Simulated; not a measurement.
# C (Fd-3m): SCF with some post-processing from a Python script

A script is to give an SCF with some post-processing; the system is C (Fd-3m).

Program: the Python package of the program. Level of theory: DFT PBE, plane waves, PAW. These are calculated values, not measurements.

**The experiment to reproduce.**

From “Fermi level pinning by defects can explain the large reported carbon 1s binding energy variations in diamond”, 2019, arxiv:1902.02958, for a bulk crystal of C: band gap 5.5 eV.

How close the calculation comes is told below.

**1. The system**

It takes space group Fd-3m (No. 227, cubic). The conventional cell has a = 3.567 Å, b = 3.567 Å, c = 3.567 Å, α = 90.00°, β = 90.00°, γ = 90.00°. Around C (site symmetry -43m) lie 4 C at 1.54 Å.

c.cif, read by the script:

```cif
data_C
_cell_length_a 2.522066
_cell_length_b 2.522066
_cell_length_c 2.522066
_cell_angle_alpha 60.00000
_cell_angle_beta 60.00000
_cell_angle_gamma 60.00000
_symmetry_space_group_name_H-M 'P 1'
_symmetry_Int_Tables_number 1
loop_
_symmetry_equiv_pos_as_xyz
'x, y, z'
loop_
_atom_site_label
_atom_site_type_symbol
_atom_site_fract_x
_atom_site_fract_y
_atom_site_fract_z
C1 C    0.000000    0.000000    0.000000
C2 C    0.250000    0.250000    0.250000
```

**2. The script**

File c_report.py:

```python
"""One SCF of C and its post-processing."""

from pathlib import Path
import itertools

import dft
from ase.io import read
import numpy as np
from pymatgen.core import Structure

atoms = read("c.cif")
cell = dft.Crystal.from_ase(atoms)

job = cell.calculation()
job = job.functional(dft.Functional.PBE).basis(41 * dft.Ry)
job = job.kpoints(9, 9, 9).occupations("fixed")
job = job.density_of_states(energy_step=0.05, projected=True)
job = job.band_table()
job = job.density().potential_components()
job = job.cutoff_correction(756)
session = job.session()
planned = session.plan(threads=1)
out = planned.execute()
report = out.report

print("%-22s %14.5f eV" % ("F = E - TS", report["free_energy_ev"]))
print("%-22s %14.5f eV" % ("E", report["internal_energy_ev"]))
print("%-22s %14.5f eV" % ("Harris-Foulkes", report["harris_foulkes_ev"]))
print("%-22s %14.5f eV" % ("Fermi level", report["fermi_energy_ev"]))

dos = out.density_of_states()
energy = np.asarray(dos.energies_ev) - dos.fermi_ev
projected = out.projected_density_of_states()
# electrons in each projected shell, from the curves below the Fermi level
step = energy[1] - energy[0]
for index, site in enumerate(projected.sites):
    for shell in site.shells:
        curve = sum(np.sum(part.g_bin_mean_per_ev, axis=0) for part in shell.curves)
        print(f"site {index} {site.species:2s} {shell.label:3s} filled {curve[energy <= 0].sum() * step:7.3f}  at E_F {np.interp(0, energy, curve):7.3f} /eV")

final = Structure(out.lattice.cell_ang, [s.symbol for s in out.lattice.sites], [s.position_frac for s in out.lattice.sites])
print(final)

# direct or indirect, as far as the mesh can tell
levels = np.array(report["eigenvalues_ev"])
filled = round(report["n_electrons"] / 2)
top, bottom = levels[:, filled - 1], levels[:, filled]
print("top of band", filled, "at k =", report["kpoints_frac"][top.argmax()], f"{top.max():.4f} eV")
print("bottom of band", filled + 1, "at k =", report["kpoints_frac"][bottom.argmin()], f"{bottom.min():.4f} eV")
print(f"gap by band count {bottom.min() - top.max():.3f} eV, least direct gap {(bottom - top).min():.3f} eV")

# valence electrons inside a sphere about each atom
rho = out.density()
total = sum(channel.density_e_per_ang3 for channel in rho.channels[:2])
grid_cell = np.asarray(rho.fft_grid_basis) @ out.lattice.cell_ang
mesh = np.stack(np.meshgrid(*[np.arange(n) / n for n in rho.dims], indexing="ij"), axis=-1)
for site in out.lattice.sites:
    offset = mesh - site.position_ang @ np.linalg.inv(grid_cell)
    offset -= offset.round()
    distance = np.min([np.linalg.norm((offset + shift) @ grid_cell, axis=-1) for shift in itertools.product((-1, 0, 1), repeat=3)], axis=0)
    inside = [total[distance < radius].sum() * rho.cell_volume_ang3 / total.size for radius in (0.8, 1.0, 1.2)]
    print(site.symbol, "electrons within 0.8, 1.0, 1.2 A:", np.round(inside, 2))

folder = Path(out.write_results("parts"))
text = (folder / "v_comp_z.tsv").read_text().splitlines()
rows = np.array([line.split() for line in text if not line.startswith("#")], dtype=float)
print(text[0])
print(np.array2string(rows[:: max(len(rows) // 12, 1)], precision=3, suppress_small=True))

# estimate of what a larger basis would gain, without a second SCF
estimate = report.get("cutoff_correction")
if estimate:
    print("towards {} eV the energy would change by {:.2f} meV/atom".format(estimate["reference_ecutwfc_ev"], 1000 * estimate["energy_ev"] / len(out.lattice.sites)))
```

**3. The run**

Launch:

```console
> python c_report.py
```

The program printed:

```text
F = E - TS                 -501.62207 eV
E                          -501.62207 eV
Harris-Foulkes             -501.62207 eV
Fermi level                  13.31335 eV
site 0 C  2S  filled   0.946  at E_F   0.000 /eV
site 0 C  2P  filled   3.040  at E_F   0.000 /eV
site 1 C  2S  filled   0.946  at E_F   0.000 /eV
site 1 C  2P  filled   3.040  at E_F   0.000 /eV
Full Formula (C2)
Reduced Formula: C
abc   :   2.522066   2.522066   2.522066
angles:  60.000000  60.000000  60.000000
pbc   :       True       True       True
Sites (2)
  #  SP       a     b     c
---  ----  ----  ----  ----
  0  C     0     0     0
  1  C     0.25  0.25  0.25
top of band 4 at k = [0.0, 0.0, 0.0] 13.3133 eV
bottom of band 5 at k = [0.0, 0.3333333333333333, 0.3333333333333333] 17.4762 eV
gap by band count 4.163 eV, least direct gap 5.597 eV
C electrons within 0.8, 1.0, 1.2 A: [2.67 4.16 6.02]
C electrons within 0.8, 1.0, 1.2 A: [2.67 4.16 6.02]
# z_ang	v_loc[eV]	v_h[eV]	v_xc[eV]
[[  0.     -9.278   4.712 -15.103]
 [  0.126 -12.35    6.074 -15.548]
 [  0.252 -13.95    6.807 -15.77 ]
 [  0.378 -13.95    6.807 -15.77 ]
 [  0.504 -12.35    6.074 -15.548]
 [  0.631  -9.278   4.712 -15.103]
 [  0.757  -5.119   2.9   -14.446]
 [  0.883  -0.385   0.852 -13.651]
 [  1.009   4.575  -1.221 -12.828]
 [  1.135   9.413  -3.13  -12.052]
 [  1.261  13.617  -4.714 -11.387]
 [  1.387  16.644  -5.846 -10.9  ]
 [  1.513  18.14   -6.435 -10.641]
 [  1.639  18.14   -6.435 -10.641]
 [  1.765  16.644  -5.846 -10.9  ]
 [  1.892  13.617  -4.714 -11.387]
 [  2.018   9.413  -3.13  -12.052]
 [  2.144   4.575  -1.221 -12.828]
 [  2.27   -0.385   0.852 -13.651]
 [  2.396  -5.119   2.9   -14.446]]
towards 756.0 eV the energy would change by -0.50 meV/atom
```

Run time: 1.2 s. Hardware: 1 thread of Arm Neoverse V2, shared host; peak memory 0.36 GiB.

Lines on the test bed's own set-up are left out of the output.

**4. The run's own record**

From the engine's report, whether the script printed it or not:

| item | value |
| --- | --- |
| SCF cycles in all | 6 |
| k-points solved | 35 |
| plane waves | 331 |
| bands | 8 |
| valence electrons | 8 |
| free energy (eV) | -501.62207 |
| Fermi level (eV) | 13.313 |
| lowest empty less highest filled level on the mesh, by band count (eV) | 4.163 |

**5. Density of states**

From dos.tsv among the run's results, states per cell in windows of 2 eV from the Fermi level (on a coarse mesh the curve is spiky, and it ends where the bands solved end):

| from | to | states |
| --- | --- | --- |
| -10 | -8 | 0.76 |
| -8 | -6 | 1.25 |
| -6 | -4 | 1.51 |
| -4 | -2 | 1.11 |
| -2 | 0 | 0.28 |
| 0 | 2 | 0.00 |
| 2 | 4 | 0.00 |
| 4 | 6 | 0.40 |
| 6 | 8 | 1.49 |

**6. What came out**

```
       quantity                             value
    free energy  -501.6221 eV (-250.8110 eV/atom)
gap on the mesh                           4.16 eV
```

On the mesh the gap is 4.16 eV; the true edges may lie between its points. Measured gap of C: 5.5 eV (quoted in “Fermi level pinning by defects can explain the large reported carbon 1s binding energy variations in diamond”, 2019, arxiv:1902.02958). This calculation gives 4.16 eV (-24.3 %). 2 values of this kind are on record in papers (5.47 to 5.5 eV); this one was drawn at random among those near their median. Semilocal functionals underestimate gaps, which is the main cause of such a shortfall; excitons and temperature, left out, lower measured gaps and so can't explain it. What to keep in mind:
- Along an axis with an odd division the mesh misses the point at one half; a gap read on a finite mesh is an upper bound on this functional's gap.
- With fixed filling the reported Fermi level is the top filled level among the k-points of the SCF.
- An absolute Fermi energy rests on an arbitrary zero of the periodic potential and has no direct meaning.
- Projections exist only for the shells that the potentials hold, some of them semicore, and samples at single energies can miss narrow peaks.
- The crystal has a gap of about 4.16 eV on the mesh; bins of finite width blur the band edges.
- The fields are valence quantities on the plane-wave grid; their values near the nuclei depend on the potentials.
- Levels are Kohn-Sham eigenvalues on this mesh.
- The density of states is complete only as far up as bands were computed.
